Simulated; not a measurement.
# Si (Silicon): a point defect seen from the nuclei (Ca on a Si site)

How do the nuclei near a point defect see it? The defect is Ca on a Si site in Si (Silicon) (cell charge -2), first unrelaxed. The cell is a supercell built from an entry of the Crystallography Open Database (COD) (listed for 43.0 GPa). Planned: a single point, then a relaxation, then a check of grid.

Computed with an electronic-structure code (DFT, PBE, plane-wave PAW, default files, scalar-relativistic, as far as a step names no other, unless a step's input says otherwise).

**1. The starting structure**

Symmetry: Pm, No. 6, monoclinic system. The conventional cell has a = 7.332 Å, b = 8.304 Å, c = 8.812 Å, α = 90.00°, β = 106.10°, γ = 90.00°. Ca (site symmetry m) has 12 Si at 2.44 to 2.51 Å as nearest neighbours. Si (site symmetry m) has 12 Si at 2.44 to 2.51 Å as nearest neighbours. Around Si (site symmetry m) lie 11 Si at 2.44 to 2.51 Å and 1 Ca at 2.44 Å. Only part of the 36 independent sites is listed.

As a file:

```
Ca Si
1.0
     7.33200    0.00000    0.00000
    -4.88800    8.46626    0.00000
     0.00000    0.00000    8.30400
Ca Si
1 47
Direct
  0.11111 0.16667 0.12500
  0.11111 0.16667 0.62500
  0.11111 0.41667 0.12500
  0.11111 0.41667 0.62500
  0.11111 0.66667 0.12500
  0.11111 0.66667 0.62500
  0.11111 0.91667 0.12500
  0.11111 0.91667 0.62500
  0.44444 0.16667 0.12500
  0.44444 0.16667 0.62500
  0.44444 0.41667 0.12500
  0.44444 0.41667 0.62500
  0.44444 0.66667 0.12500
  0.44444 0.66667 0.62500
  0.44444 0.91667 0.12500
  0.44444 0.91667 0.62500
  0.77778 0.16667 0.12500
  0.77778 0.16667 0.62500
  0.77778 0.41667 0.12500
  0.77778 0.41667 0.62500
  0.77778 0.66667 0.12500
  0.77778 0.66667 0.62500
  0.77778 0.91667 0.12500
  0.77778 0.91667 0.62500
  0.22222 0.08333 0.37500
  0.22222 0.08333 0.87500
  0.22222 0.33333 0.37500
  0.22222 0.33333 0.87500
  0.22222 0.58333 0.37500
  0.22222 0.58333 0.87500
  0.22222 0.83333 0.37500
  0.22222 0.83333 0.87500
  0.55556 0.08333 0.37500
  0.55556 0.08333 0.87500
  0.55556 0.33333 0.37500
  0.55556 0.33333 0.87500
  0.55556 0.58333 0.37500
  0.55556 0.58333 0.87500
  0.55556 0.83333 0.37500
  0.55556 0.83333 0.87500
  0.88889 0.08333 0.37500
  0.88889 0.08333 0.87500
  0.88889 0.33333 0.37500
  0.88889 0.33333 0.87500
  0.88889 0.58333 0.37500
  0.88889 0.58333 0.87500
  0.88889 0.83333 0.37500
  0.88889 0.83333 0.87500
```

Atom 1 of the input is the impurity.

**2. First run, atoms as given**

Contents of input.yaml:

```yaml
crystal:
  lattice:
    - [7.332, 0.0, 0.0]
    - [-4.888, 8.4662643472, 0.0]
    - [0.0, 0.0, 8.304]
  atoms:
    - { symbol: Ca, position: [0.1111111111, 0.1666666667, 0.125] }
    - { symbol: Si, position: [0.1111111111, 0.1666666667, 0.625] }
    - { symbol: Si, position: [0.1111111111, 0.4166666667, 0.125] }
    - { symbol: Si, position: [0.1111111111, 0.4166666667, 0.625] }
    - { symbol: Si, position: [0.1111111111, 0.6666666667, 0.125] }
    - { symbol: Si, position: [0.1111111111, 0.6666666667, 0.625] }
    - { symbol: Si, position: [0.1111111111, 0.9166666667, 0.125] }
    - { symbol: Si, position: [0.1111111111, 0.9166666667, 0.625] }
    - { symbol: Si, position: [0.4444444444, 0.1666666667, 0.125] }
    - { symbol: Si, position: [0.4444444444, 0.1666666667, 0.625] }
    - { symbol: Si, position: [0.4444444444, 0.4166666667, 0.125] }
    - { symbol: Si, position: [0.4444444444, 0.4166666667, 0.625] }
    - { symbol: Si, position: [0.4444444444, 0.6666666667, 0.125] }
    - { symbol: Si, position: [0.4444444444, 0.6666666667, 0.625] }
    - { symbol: Si, position: [0.4444444444, 0.9166666667, 0.125] }
    - { symbol: Si, position: [0.4444444444, 0.9166666667, 0.625] }
    - { symbol: Si, position: [0.7777777778, 0.1666666667, 0.125] }
    - { symbol: Si, position: [0.7777777778, 0.1666666667, 0.625] }
    - { symbol: Si, position: [0.7777777778, 0.4166666667, 0.125] }
    - { symbol: Si, position: [0.7777777778, 0.4166666667, 0.625] }
    - { symbol: Si, position: [0.7777777778, 0.6666666667, 0.125] }
    - { symbol: Si, position: [0.7777777778, 0.6666666667, 0.625] }
    - { symbol: Si, position: [0.7777777778, 0.9166666667, 0.125] }
    - { symbol: Si, position: [0.7777777778, 0.9166666667, 0.625] }
    - { symbol: Si, position: [0.2222222222, 0.0833333333, 0.375] }
    - { symbol: Si, position: [0.2222222222, 0.0833333333, 0.875] }
    - { symbol: Si, position: [0.2222222222, 0.3333333333, 0.375] }
    - { symbol: Si, position: [0.2222222222, 0.3333333333, 0.875] }
    - { symbol: Si, position: [0.2222222222, 0.5833333333, 0.375] }
    - { symbol: Si, position: [0.2222222222, 0.5833333333, 0.875] }
    - { symbol: Si, position: [0.2222222222, 0.8333333333, 0.375] }
    - { symbol: Si, position: [0.2222222222, 0.8333333333, 0.875] }
    - { symbol: Si, position: [0.5555555556, 0.0833333333, 0.375] }
    - { symbol: Si, position: [0.5555555556, 0.0833333333, 0.875] }
    - { symbol: Si, position: [0.5555555556, 0.3333333333, 0.375] }
    - { symbol: Si, position: [0.5555555556, 0.3333333333, 0.875] }
    - { symbol: Si, position: [0.5555555556, 0.5833333333, 0.375] }
    - { symbol: Si, position: [0.5555555556, 0.5833333333, 0.875] }
    - { symbol: Si, position: [0.5555555556, 0.8333333333, 0.375] }
    - { symbol: Si, position: [0.5555555556, 0.8333333333, 0.875] }
    - { symbol: Si, position: [0.8888888889, 0.0833333333, 0.375] }
    - { symbol: Si, position: [0.8888888889, 0.0833333333, 0.875] }
    - { symbol: Si, position: [0.8888888889, 0.3333333333, 0.375] }
    - { symbol: Si, position: [0.8888888889, 0.3333333333, 0.875] }
    - { symbol: Si, position: [0.8888888889, 0.5833333333, 0.375] }
    - { symbol: Si, position: [0.8888888889, 0.5833333333, 0.875] }
    - { symbol: Si, position: [0.8888888889, 0.8333333333, 0.375] }
    - { symbol: Si, position: [0.8888888889, 0.8333333333, 0.875] }
total_charge: -2
kpoints:
  mp_grid: { grid: [3, 2, 2] }
scf:
  occupations: { method: fermi_dirac, width: 0.01 }
hamiltonian:
  xc: pbe
  pseudopotentials: { kind: paw }
output:
  forces: true
  stress: true
  populations: true
  efg: { quadrupole_moments_barn: { Ca: -0.0408 }, contact_densities: true }
```

The run is started by

```
$ dft run input.yaml --threads 1 --pin off --max-ram 3072MiB --backend cpu --events-out ev --progress --plain --runs-dir out
```

Standard output:

```text
Warning: RAYON_NUM_THREADS=1 ignored (pool sized by the plan → 1); use --threads N
Engine: dft, x86_64-unknown-linux-gnu
Pseudopotentials: kind: paw
Pseudopotential: Ca, paw, valence charge 10, recommended cutoff 420 eV (normal), Ca.paw
Pseudopotential: Si, paw, valence charge 4, recommended cutoff 420 eV (normal), Si.paw
Functional definition: PBE
  parameter kappa = 0.804
  parameter beta = 0.06672455060314922
  exchange = pbe_x(kappa = kappa, mu = beta*pi^2/3)
  correlation = pbe_c(beta = beta)
Crystal: 48 atoms, lattice volume = 515.468 Å³
Basis set: ecut = 420 eV, 10095 PW (Γ), exchange–correlation on 100×144×120 points (8 copies of the dense FFT grid, shifted against one another)
Bands: 148, of which v1, the nominal top of the filled ones, is band 100 counted from 1 (99 counted from 0)
Symmetry: 2 space group operations
Space group: Pm (ITA 6), of the structure as read, at distance tolerance 8.0e-5 Å
k-points: 8 of 12 (time reversal used)
Non-local potential: Ca, projectors of the file, l = 0: 3, l = 1: 2, l = 2: 2
Non-local potential: Si, projectors of the file, l = 0: 2, l = 1: 2, l = 2: 2
PAW form: soft (Blöchl's): semilocal exchange-correlation on the pseudo side does not see the compensation charge
PAW one-centre angular grid: Ca, 110 points (default); XC on 64 Gauss nodes
PAW one-centre angular grid: Si, 110 points (default); XC on 64 Gauss nodes
Initial density: superposition of atomic densities (neutral atoms scaled as one to the charged cell's electrons: chi_scale 0, normalization atom), corrected by the library's trained network
Initial wavefunctions: pseudopotential atomic-orbital guess
Functional: x = pbe(κ = 0.804, μ = 0.2195149727645171), c = pbe(β = 0.06672455060314922)
SCF iter   1: F=—  HF=-31621.960968 eV  |F-HF|=—  |Δ(HF+E_count)|=         —  Δρ=1.19e-2  dr2=4.63e0  ethr=1.77e-3  ⟨swp⟩=6.6  Hψ=5691  notcnv=0  defer=119
preconditioner: auto → Resta (q_TF=auto, 2.330 Å⁻¹)  ε∞=6.2  [insulator: Δε(μ)=0.029 eV  Ē_g=10.051 eV  σ=0.010 eV  W_gap=0.51  n_scr=108 (ndim 8)  ℏωp=23.0 eV  f_vac=0.000  D(μ)=27.21/eV (n_scr^D=264)  ε∞_Penn≈6.2]
SCF iter   2: F=—  HF=-31621.437248 eV  |F-HF|=—  |Δ(HF+E_count)|=   5.24e-1  Δρ=4.51e-3  dr2=2.93e-1  ethr=1.77e-3  ⟨swp⟩=2.4  Hψ=1541  notcnv=0  defer=309
preconditioner: auto → Kerker (q_TF=auto, 2.330 Å⁻¹)  [metal: Δε(μ)=0.016 eV  Ē_g=10.075 eV  σ=0.010 eV  W_gap=0.36  n_scr=108 (ndim 8)  ℏωp=23.0 eV  f_vac=0.000  D(μ)=19.73/eV (n_scr^D=156)]
SCF iter   3: F=—  HF=-31621.415400 eV  |F-HF|=—  |Δ(HF+E_count)|=   2.18e-2  Δρ=2.84e-3  dr2=4.96e-2  ethr=1.47e-4  ⟨swp⟩=2.0  Hψ=1019  notcnv=0  defer=310
SCF iter   4: F=—  HF=-31621.409618 eV  |F-HF|=—  |Δ(HF+E_count)|=   5.78e-3  Δρ=2.81e-4  dr2=1.22e-3  ethr=2.48e-5  ⟨swp⟩=2.1  Hψ=1749  notcnv=0  defer=310
SCF iter   5: F=—  HF=-31621.409435 eV  |F-HF|=—  |Δ(HF+E_count)|=   1.82e-4  Δρ=8.27e-5  dr2=5.95e-5  ethr=6.12e-7  ⟨swp⟩=2.0  Hψ=1690  notcnv=0  defer=310
SCF iter   6: F=—  HF=-31621.409613 eV  |F-HF|=—  |Δ(HF+E_count)|=   1.78e-4  Δρ=1.91e-5  dr2=7.03e-6  ethr=2.98e-8  ⟨swp⟩=2.0  Hψ=1989  notcnv=0  defer=310
SCF iter   7: F=-31621.409612 eV  HF=-31621.409612 eV  |F-HF|=2.90e-8  |Δ(HF+E_count)|=   1.15e-6  Δρ=2.57e-6  dr2=3.62e-8  ethr=5.00e-11  ⟨swp⟩=14.5  Hψ=8366  notcnv=0
SCF 1 converged in 7 iterations: F = -31621.409612 eV  dr2 = 3.62e-8
SCF converged after 7 iterations
Free energy (F): -31621.409612 eV
Harris-Foulkes:  -31621.409612 eV  (|F-HF|=2.90e-8)
Internal energy: -31621.402468 eV  (E = F + TS)
E sigma→0 (E₀):  -31621.406040 eV
Entropy (-TS):   -0.007144 eV (-0.149 meV/atom)
Fermi energy:    15.602754 eV
--- Per-component energies (eV) ---
[... 15 lines left out ...]
--- Forces (eV/Å), atoms counted from 1 ---
  atom   1  Ca     0.20719003     0.04688342     0.00000000
  atom   2  Si     0.00255563     0.05423476     0.00000000
  atom   3  Si    -0.72415716     1.17183197     0.00000000
  atom   4  Si    -0.19006722    -0.02491639     0.00000000
  atom   5  Si    -0.06075581    -0.01501064     0.00000000
  atom   6  Si    -0.17004046    -0.05877555     0.00000000
[... 42 lines left out ...]
  max |Σ_I F_I| component: 2.09e-5 eV/Å
--- Stress (GPa, compression-positive) ---
       54.369029       1.238722       0.000000
        1.238722      51.131255       0.000000
        0.000000       0.000000      43.082201
  P = ⅓ Tr σ = 49.5275 GPa (495.275 kbar)
--- PAW observables at the nuclei: V_zz in 10²¹ V/m², potentials from the cell's mean, atoms counted from 1 ---
  atom   1  Ca V_zz =    +0.942359   η = 0.8422   by run symmetry: allowed   C_q = -0.9297 MHz
            electrostatic potential = -2226.344561 V   contact ρ = 41259.168418 e/Å³
  atom   2  Si V_zz =    +0.524488   η = 0.4802   by run symmetry: allowed
            electrostatic potential = -1367.962070 V   contact ρ = 12813.428409 e/Å³
  atom   3  Si V_zz =    -2.052916   η = 0.2167   by run symmetry: allowed
            electrostatic potential = -1368.169570 V   contact ρ = 12813.852810 e/Å³
  atom   4  Si V_zz =    +0.732277   η = 0.5530   by run symmetry: allowed
            electrostatic potential = -1367.876325 V   contact ρ = 12813.827095 e/Å³
  atom   5  Si V_zz =    -0.743727   η = 0.4959   by run symmetry: allowed
            electrostatic potential = -1367.908583 V   contact ρ = 12814.077511 e/Å³
  atom   6  Si V_zz =    +0.481480   η = 0.7756   by run symmetry: allowed
            electrostatic potential = -1367.931336 V   contact ρ = 12814.101548 e/Å³
  atom   7  Si V_zz =    -2.330431   η = 0.1462   by run symmetry: allowed
            electrostatic potential = -1368.170461 V   contact ρ = 12813.696208 e/Å³
  atom   8  Si V_zz =    +0.781297   η = 0.7788   by run symmetry: allowed
            electrostatic potential = -1367.866487 V   contact ρ = 12813.863454 e/Å³
  atom   9  Si V_zz =    -1.864084   η = 0.5222   by run symmetry: allowed
            electrostatic potential = -1368.160699 V   contact ρ = 12813.981639 e/Å³
  atom  10  Si V_zz =    -0.523507   η = 0.4361   by run symmetry: allowed
            electrostatic potential = -1367.871959 V   contact ρ = 12813.893100 e/Å³
  atom  11  Si V_zz =    -1.810784   η = 0.3689   by run symmetry: allowed
            electrostatic potential = -1368.102900 V   contact ρ = 12814.177670 e/Å³
  atom  12  Si V_zz =    +0.537114   η = 0.6864   by run symmetry: allowed
            electrostatic potential = -1367.873179 V   contact ρ = 12813.933843 e/Å³
  atom  13  Si V_zz =    -0.711690   η = 0.9815   by run symmetry: allowed
            electrostatic potential = -1367.967729 V   contact ρ = 12813.902575 e/Å³
  atom  14  Si V_zz =    -0.622107   η = 0.8493   by run symmetry: allowed
            electrostatic potential = -1367.877240 V   contact ρ = 12813.938394 e/Å³
  atom  15  Si V_zz =    +1.240894   η = 0.8784   by run symmetry: allowed
            electrostatic potential = -1368.023729 V   contact ρ = 12813.516516 e/Å³
  atom  16  Si V_zz =    +0.810144   η = 0.7260   by run symmetry: allowed
            electrostatic potential = -1367.791974 V   contact ρ = 12813.268799 e/Å³
  atom  17  Si V_zz =    -1.729519   η = 0.4880   by run symmetry: allowed
            electrostatic potential = -1368.132006 V   contact ρ = 12813.962942 e/Å³
  atom  18  Si V_zz =    -0.471657   η = 0.9558   by run symmetry: allowed
            electrostatic potential = -1367.863246 V   contact ρ = 12813.833325 e/Å³
  atom  19  Si V_zz =    +1.170217   η = 0.7740   by run symmetry: allowed
            electrostatic potential = -1367.979408 V   contact ρ = 12813.482969 e/Å³
  atom  20  Si V_zz =    -0.824134   η = 0.6629   by run symmetry: allowed
            electrostatic potential = -1367.829152 V   contact ρ = 12813.487144 e/Å³
  atom  21  Si V_zz =    -0.689478   η = 0.9792   by run symmetry: allowed
            electrostatic potential = -1367.945236 V   contact ρ = 12813.946916 e/Å³
  atom  22  Si V_zz =    -0.629311   η = 0.9239   by run symmetry: allowed
            electrostatic potential = -1367.899235 V   contact ρ = 12813.793607 e/Å³
  atom  23  Si V_zz =    -1.821412   η = 0.2239   by run symmetry: allowed
            electrostatic potential = -1368.080599 V   contact ρ = 12813.880185 e/Å³
  atom  24  Si V_zz =    -0.566764   η = 0.6891   by run symmetry: allowed
            electrostatic potential = -1367.868951 V   contact ρ = 12813.992742 e/Å³
  atom  25  Si V_zz =    -1.437507   η = 0.3793   by run symmetry: allowed
            electrostatic potential = -1368.108078 V   contact ρ = 12813.671617 e/Å³
  atom  26  Si V_zz =    -1.437507   η = 0.3793   by run symmetry: allowed
            electrostatic potential = -1368.108078 V   contact ρ = 12813.671617 e/Å³
  atom  27  Si V_zz =    -1.584499   η = 0.1699   by run symmetry: allowed
            electrostatic potential = -1368.120710 V   contact ρ = 12813.827463 e/Å³
  atom  28  Si V_zz =    -1.584499   η = 0.1699   by run symmetry: allowed
            electrostatic potential = -1368.120710 V   contact ρ = 12813.827463 e/Å³
  atom  29  Si V_zz =    -0.646966   η = 0.9976   by run symmetry: allowed
            electrostatic potential = -1367.920981 V   contact ρ = 12813.782346 e/Å³
  atom  30  Si V_zz =    -0.646966   η = 0.9976   by run symmetry: allowed
            electrostatic potential = -1367.920981 V   contact ρ = 12813.782346 e/Å³
  atom  31  Si V_zz =    -0.691895   η = 0.7651   by run symmetry: allowed
            electrostatic potential = -1367.916030 V   contact ρ = 12813.579601 e/Å³
  atom  32  Si V_zz =    -0.691895   η = 0.7651   by run symmetry: allowed
            electrostatic potential = -1367.916030 V   contact ρ = 12813.579601 e/Å³
  atom  33  Si V_zz =    +0.690351   η = 0.4050   by run symmetry: allowed
            electrostatic potential = -1367.894755 V   contact ρ = 12813.277500 e/Å³
  atom  34  Si V_zz =    +0.690351   η = 0.4050   by run symmetry: allowed
            electrostatic potential = -1367.894755 V   contact ρ = 12813.277500 e/Å³
  atom  35  Si V_zz =    +0.641544   η = 0.5308   by run symmetry: allowed
            electrostatic potential = -1367.937537 V   contact ρ = 12814.142546 e/Å³
  atom  36  Si V_zz =    +0.641544   η = 0.5308   by run symmetry: allowed
            electrostatic potential = -1367.937537 V   contact ρ = 12814.142546 e/Å³
  atom  37  Si V_zz =    -0.609351   η = 0.8867   by run symmetry: allowed
            electrostatic potential = -1367.934599 V   contact ρ = 12813.513210 e/Å³
  atom  38  Si V_zz =    -0.609351   η = 0.8867   by run symmetry: allowed
            electrostatic potential = -1367.934599 V   contact ρ = 12813.513210 e/Å³
  atom  39  Si V_zz =    +0.489148   η = 0.4720   by run symmetry: allowed
            electrostatic potential = -1367.896855 V   contact ρ = 12813.472253 e/Å³
  atom  40  Si V_zz =    +0.489148   η = 0.4720   by run symmetry: allowed
            electrostatic potential = -1367.896855 V   contact ρ = 12813.472253 e/Å³
  atom  41  Si V_zz =    -1.657541   η = 0.6084   by run symmetry: allowed
            electrostatic potential = -1368.104738 V   contact ρ = 12813.734421 e/Å³
  atom  42  Si V_zz =    -1.657541   η = 0.6084   by run symmetry: allowed
            electrostatic potential = -1368.104738 V   contact ρ = 12813.734421 e/Å³
  atom  43  Si V_zz =    +0.556154   η = 0.5114   by run symmetry: allowed
            electrostatic potential = -1367.967239 V   contact ρ = 12814.325945 e/Å³
  atom  44  Si V_zz =    +0.556154   η = 0.5114   by run symmetry: allowed
            electrostatic potential = -1367.967239 V   contact ρ = 12814.325945 e/Å³
  atom  45  Si V_zz =    -0.553346   η = 0.9545   by run symmetry: allowed
            electrostatic potential = -1367.994085 V   contact ρ = 12813.542659 e/Å³
  atom  46  Si V_zz =    -0.553346   η = 0.9545   by run symmetry: allowed
            electrostatic potential = -1367.994085 V   contact ρ = 12813.542659 e/Å³
  atom  47  Si V_zz =    -0.609323   η = 0.9405   by run symmetry: allowed
            electrostatic potential = -1367.957997 V   contact ρ = 12814.448433 e/Å³
  atom  48  Si V_zz =    -0.609323   η = 0.9405   by run symmetry: allowed
            electrostatic potential = -1367.957997 V   contact ρ = 12814.448433 e/Å³
--- Band table (eV; the first three rows and the last of 8) ---
[... 4 lines left out ...]
--- Löwdin populations: 48 sites ---
  site symbol       q [e]
[... 48 lines left out ...]
  spilling = 0.037814 (of n_electrons = 200.000000)
```

Run time: 50 s. Hardware: 1 thread of Intel Xeon 6975P-C (Granite Rapids), shared host; peak memory 1.1 GiB.

The run ends with no gap over 0.1 eV on the mesh, largest force 1.378 eV/Å, pressure 49.5 GPa.

The printed gradients, by site: 10 of 36, those nearest the defect, the farthest of each element and the two largest gradients.

```tsv
site	atoms	distance from the defect (Å)	V_zz (10²¹ V/m²)	η	C_Q (MHz)
Ca	1	0.00	0.94	0.84	-0.930 (⁴³Ca)
Si11	11	2.44	-1.81	0.37	–
Si23	23	2.44	-1.82	0.22	–
Si3	3	2.44	-2.05	0.22	–
Si7	7	2.44	-2.33	0.15	–
Si9	9	2.44	-1.86	0.52	–
Si17	17	2.44	-1.73	0.49	–
Si27	27, 28	2.51	-1.58	0.17	–
Si41	41, 42	2.51	-1.66	0.61	–
Si6	6	6.41	0.48	0.78	–
```

Conventions: |V_zz| ≥ |V_yy| ≥ |V_xx|, η = (V_xx − V_yy)/V_zz, C_Q = eQV_zz/h. Q values from Pyykkö, Mol. Phys. 116, 1328 (2018). A dash under C_Q marks elements without a common quadrupolar isotope.

Direction of the V_zz axis (Cartesian unit vector):

```tsv
site	atom	x	y	z
Ca	1	0.00	0.00	1.00
Si2	2	0.98	-0.20	0.00
Si3	3	-0.39	0.92	0.00
Si4	4	0.00	0.00	1.00
Si5	5	0.66	0.75	0.00
Si6	6	0.00	0.00	1.00
Si7	7	-0.41	0.91	0.00
Si8	8	0.00	0.00	1.00
Si9	9	1.00	-0.01	0.00
Si10	10	0.32	0.95	0.00
```

(Part 1 of 3 ends here.)
